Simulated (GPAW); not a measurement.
# MoPt (P-6m2) in GPAW: notebook, part 3 of 3

GPAW 26.7.0.

## 5. Optical spectrum, PBE

This run uses another cell than the first one, of 15.61 Å³/atom, 1.064 times its volume.

Contents of run.py:

```python
from ase.dft.bandgap import bandgap
from ase.io import read, write
from gpaw import GPAW, PW
from gpaw.response.df import DielectricFunction

atoms = read('POSCAR')

calc = GPAW(mode=PW(450),
            xc='PBE',
            kpts={'size': (9, 9, 5), 'gamma': True},
            occupations={'name': 'fermi-dirac', 'width': 0.05},
            nbands=28,
            convergence={'density': 1e-06},
            maxiter=150,
            txt='gpaw.txt')
atoms.calc = calc
energy = atoms.get_potential_energy()
calc.write('gs.gpw')
write('result.traj', atoms)
print(f'Energy: {energy:.6f} eV')
print('Fermi level:', round(calc.get_fermi_level(), 4), 'eV')
print(f'Gap: {bandgap(calc)[0]:.4f} eV, direct: {bandgap(calc, direct=True)[0]:.4f} eV')

dense = calc.fixed_density(kpts={'size': (21, 21, 12), 'gamma': True},
                           nbands=41, convergence={'bands': 35, 'eigenstates': 1e-7},
                           update_fermi_level=True, txt='dense.txt')
dense.write('dense.gpw', mode='all')

df = DielectricFunction('dense.gpw', frequencies={'type': 'nonlinear', 'domega0': 0.05, 'omega2': 10},
                        eta=0.1, ecut=50, nbands=35, rate='eta', txt='df.txt')
for direction in ['x', 'z']:
    df.get_dielectric_function(xc='RPA', direction=direction, filename=f'df_{direction}.csv')
```

Contents of POSCAR:

```
MoPt
1.0
    2.8214747274      0.0000000000      0.0000000000
   -1.4107373637      2.4434687900      0.0000000000
    0.0000000000      0.0000000000      4.5270880000
Pt Mo
1 1
Direct
    0.3333333333      0.6666666667      0.5000000000
    0.6666666667      0.3333333333      0.0000000000
```

Potentials or basis: GPAW PAW data sets (gpaw-data 1.2.1), pw.

Command:

```console
$ OMP_NUM_THREADS=1 python run.py
```

gpaw.txt:

```text
__  _  _
 | _ |_)|_||  |
 |__||  | ||/\| - 26.7.0

Input parameters:
  mode=PW(ecut=450.00000000000006),
  convergence={'density': 1e-06},
  kpts=MonkhorstPack(size=(9, 9, 5), gamma=True),
  maxiter=150,
  nbands=28,
  occupations=Occupations(name='fermi-dirac', width=0.05),
  xc=XC(name='PBE')

Diagonalizing LCAO Hamiltonian
Converting LCAO to pw mode

        Pt

          Mo

Atoms  # Å, Bohr magnetons
|   | symbol |         x |        y |        z |    initial magnetic moments |
|---|--------|-----------|----------|----------|-----------------------------|
| 0 |     Pt | -0.000000 | 1.628979 | 2.263544 | ( 0.0000,  0.0000,  0.0000) |
| 1 |     Mo |  1.410737 | 0.814490 | 0.000000 | ( 0.0000,  0.0000,  0.0000) |

Unit cell  # Å
| periodic |         x |        y |        z |  lengths |     angles |
|----------|-----------|----------|----------|----------|------------|
|      yes |  2.821475 | 0.000000 | 0.000000 | 2.821475 |  90.000000 |
|      yes | -1.410737 | 2.443469 | 0.000000 | 2.821475 |  90.000000 |
|      yes |  0.000000 | 0.000000 | 4.527088 | 4.527088 | 120.000000 |

Number of symmetries: 12
Symmetry operations  # r_c * U_cc + t_c -> r_c
|    | kind |            matrix            |
|----|------|------------------------------|
|  0 |  σ   |  1, 1, 0,  0,-1, 0,  0, 0, 1 |
|  1 |  C2  |  1, 1, 0,  0,-1, 0,  0, 0,-1 |
|  2 |  E   |  1, 0, 0,  0, 1, 0,  0, 0, 1 |
|  3 |  σ   |  1, 0, 0,  0, 1, 0,  0, 0,-1 |
|  4 |  C3  |  0, 1, 0, -1,-1, 0,  0, 0, 1 |
|  5 |  S3  |  0, 1, 0, -1,-1, 0,  0, 0,-1 |
|  6 |  σ   |  0,-1, 0, -1, 0, 0,  0, 0, 1 |
|  7 |  C2  |  0,-1, 0, -1, 0, 0,  0, 0,-1 |
|  8 |  σ   | -1, 0, 0,  1, 1, 0,  0, 0, 1 |
|  9 |  C2  | -1, 0, 0,  1, 1, 0,  0, 0,-1 |
| 10 |  C3  | -1,-1, 0,  1, 0, 0,  0, 0, 1 |
| 11 |  S3  | -1,-1, 0,  1, 0, 0,  0, 0,-1 |

BZ-sampling:
  Number of BZ points: 405
  Number of IBZ points: 36

  Monkhorst-Pack size: [9, 9, 5]
  Monkhorst-Pack shift: [0, 0, 0]

K-points  # in reciprocal-cell coordinates
|     |                                coordinates |     weight |
|-----|--------------------------------------------|------------|
|   0 | (  0.00000000,   0.00000000,   0.00000000) | 0.00246914 |
|   1 | (  0.00000000,   0.00000000,   0.20000000) | 0.00493827 |
|   2 | (  0.00000000,   0.00000000,   0.40000000) | 0.00493827 |
|   3 | (  0.11111111,   0.00000000,   0.00000000) | 0.01481481 |
|   4 | (  0.11111111,   0.00000000,   0.20000000) | 0.02962963 |
|   5 | (  0.11111111,   0.00000000,   0.40000000) | 0.02962963 |
|   6 | (  0.22222222,  -0.11111111,   0.00000000) | 0.01481481 |
|   7 | (  0.22222222,  -0.11111111,   0.20000000) | 0.02962963 |
|   8 | (  0.22222222,  -0.11111111,   0.40000000) | 0.02962963 |
|   9 | (  0.22222222,   0.00000000,   0.00000000) | 0.01481481 |
| ... |                                            |            |
|  35 | (  0.44444444,   0.44444444,   0.40000000) | 0.02962963 |

Plane wave coefficients: 699
Cutoff: 450.00000000000006 eV

Spin-components: 1 (collinear spins)
Bands:           28
Projectors:      12
Spin-degeneracy: 2
Datatype:        complex128

Parallelization:
  kpt:    1
  domain: 1
  band:   1

Density:
  Valence electrons: 30.0
  Components: 1
  Grid points: [14 14 24]
  Charge: 0.0  # |e|

Potential:
  Grid points: [14 14 24]

species:
  Pt:
    name:    Platinum
    Z:       78.0
    valence: 16
    core:    62
    charge:  0.0  # [|e|]
    compensation charges:
      type: gauss
      rc: 0.41  # [Å]
      lmax: 2
    cutoffs:
      filter: 2.26  # [Å]
      core: 2.26  # [Å]
    projectors
    | kind |    occ | energy [eV] | rcut [Å] |
    |------|--------|-------------|----------|
    |   6s |  1.000 |      -5.628 |    1.307 |
    |   5p |  6.000 |     -56.051 |    1.371 |
    |   6p |  0.000 |      -0.845 |    1.371 |
    |   5d |  9.000 |      -6.153 |    1.307 |
    |    s |        |      21.583 |    1.307 |
    |    d |        |      21.058 |    1.307 |

    Using partial waves for Pt as LCAO basis

  Mo:
    name:    Molybdenum
    Z:       42.0
    valence: 14
    core:    28
    charge:  0.0  # [|e|]
    compensation charges:
      type: gauss
      rc: 0.38  # [Å]
      lmax: 2
    cutoffs:
      filter: 2.16  # [Å]
      core: 1.42  # [Å]
    projectors
    | kind |    occ | energy [eV] | rcut [Å] |
    |------|--------|-------------|----------|
    |   4s |  2.000 |     -64.307 |    1.238 |
    |   5s |  1.000 |      -4.084 |    1.238 |
    |   4p |  6.000 |     -38.491 |    1.296 |
    |   5p |  0.000 |      -1.044 |    1.296 |
    |   4d |  5.000 |      -3.754 |    1.296 |
    |    d |        |      23.458 |    1.296 |

    Using partial waves for Mo as LCAO basis

Reference energy: -610509.435399  # eV

eigensolver:
  PPCG
  Converge bands: occupied
  niter=2

density mixing:
  MSR1-Mixer
  Pratt-step length: 0.05
  Maximum mixing coefficient: 0.75
  Old densities: 10
  SVD Regularization: 0.005
  Good broyden scale: 1.0
  Trust region scale: 1.0
  Backstep threshold: 4.0
  History deletion threshold: 6.0
  Fourier metric: weight=20.0, sigma=0.015

occupation numbers:
  Fermi-Dirac:
    width: 0.0500  # eV

poisson solver:
  ecut: 3600.0000000000005  # eV

xc functional:
  name: PBE with 2 nearest neighbor stencil

convergence criteria:
- Maximum integral of absolute [dens]ity change: 1e-06 electrons / valence electron
- Maximum [total energy] change in last 3 cyles: 0.0005 eV / valence electron
- Maximum integral of absolute [eigenst]ate change: 4e-08 eV^2 / valence electron
maximum number of iterations: 150

SCF iterations
|iter     | |      energy | eigst |  dens |
|---------|-|-------------|-------|-------|
|iter:   1| |  -19.636093 | +0.24 |       |
|iter:   2| |  -19.212952 | -2.30 | -1.03 |
|iter:   3| |  -18.592746 | -1.82 | -1.10 |
|iter:   4| |  -18.001013 | -2.16 | -1.24 |
|iter:   5| |  -17.997311 | -3.70 | -2.07 |
|iter:   6| |  -17.997034c| -3.39 | -2.27 |
|iter:   7| |  -17.997230c| -4.91 | -2.99 |
|iter:   8| |  -17.997263c| -6.18 | -3.71 |
|iter:   9| |  -17.997260c| -6.36 | -3.84 |
|iter:  10| |  -17.997256c| -8.10c| -4.39 |
|iter:  11| |  -17.997253c| -7.68c| -4.81 |
|iter:  12| |  -17.997253c| -8.53c| -5.81 |
|iter:  13| |  -17.997253c| -9.02c| -6.00 |
|iter:  14| |  -17.997253c| -9.68c| -6.72c|

Converged in 14 steps
Energy contributions relative to reference atoms: (reference = -610509.435399)

Energy contributions:
  Kinetic:         -24.202034
  Coulomb:          15.731940
  Zero:             -0.749081
  External:          0.000000
  Xc:               -8.770134
  Entropy:          -0.015889
  Spinorbit:         0.000000
  ----------------------------
  Free energy:     -18.005198
  Extrapolated:    -17.997253

dipole moment: (0.048026, -0.027727, -16.925913)  # |e|*Ang

Fermi level: 12.642
Eigenvalues  # (at kpt = [0.000, 0.000, 0.000])
| band index |      eig [eV] | occ [0-2] |
|------------|---------------|-----------|
|          0 |       -48.467 |     2.000 |
|        ... |               |           |
|          8 |         6.473 |     2.000 |
|          9 |         9.020 |     2.000 |
|         10 |         9.020 |     2.000 |
|         11 |        10.308 |     2.000 |
|         12 |        10.370 |     2.000 |
|         13 |        10.370 |     2.000 |
[... 8 lines left out ...]
|         22 |        29.737 |     0.000 |
|         23 |        33.301 |     0.000 |
|        ... |               |           |
|         27 |        35.254 |     0.000 |

No gap
No difference between direct/indirect transitions
# Writing to gs.gpw (mode='')
```

Wall time 4.2 min (1 thread of Arm Neoverse V1, shared host); peak memory 0.52 GiB.

Results:

```
Free energy            : -18.0052 eV
Band gap on the k mesh : none (metal or under the smearing width)
```

Dielectric function (mean over the directions given):
```tsv
energy (eV)	real part	imaginary part
0.41	-132.34	113.55
1.04	-1.46	35.54
1.66	-6.58	41.04
2.30	-4.24	25.88
2.91	-3.81	17.59
3.56	-5.49	17.69
4.16	-5.95	11.86
4.79	-3.76	9.72
5.53	-5.41	8.51
6.15	-4.97	6.47
6.79	-4.00	4.02
7.38	-3.15	3.53
8.07	-1.83	2.67
8.71	-1.16	3.07
9.27	-1.26	2.80
10.06	-0.95	2.49
10.67	-0.77	1.97
11.31	-0.47	2.09
11.96	-0.48	1.95
12.53	-0.46	1.75
13.24	0.00	1.69
13.85	-0.04	1.49
14.61	0.12	1.57
15.26	0.40	1.75
15.94	0.21	1.96
16.64	0.18	1.89
17.36	-0.04	1.99
18.12	-0.31	1.75
18.90	-0.45	1.62
19.87	-0.56	1.22
```

Caveat: the intraband term hangs on this k mesh; the long-wavelength limit can be off by several per cent where d states take part; independent-particle spectra lack excitons.

## 6. Summary

| cell | gap on the mesh (eV) |
| --- | --- |
| P-6m2, 14.67 Å³/atom | none |
| P-6m2, 14.98 Å³/atom | none |
| P-6m2, 15.29 Å³/atom | none |
| P-6m2, 15.61 Å³/atom | none |

Alike in all rows: task optical spectrum; level PBE; potentials or basis GPAW PAW data sets (gpaw-data 1.2.1), pw; no spin polarisation; k mesh 9 × 9 × 5; cutoff (eV) 450; smearing fermi-dirac 0.05 eV.

Every run on the cell as given and a fine mesh finds a metal.

Caveats: the intraband term hangs on this k mesh; the long-wavelength limit can be off by several per cent where d states take part; independent-particle spectra lack excitons.

Absolute energies hang on the potentials; compare differences alone.
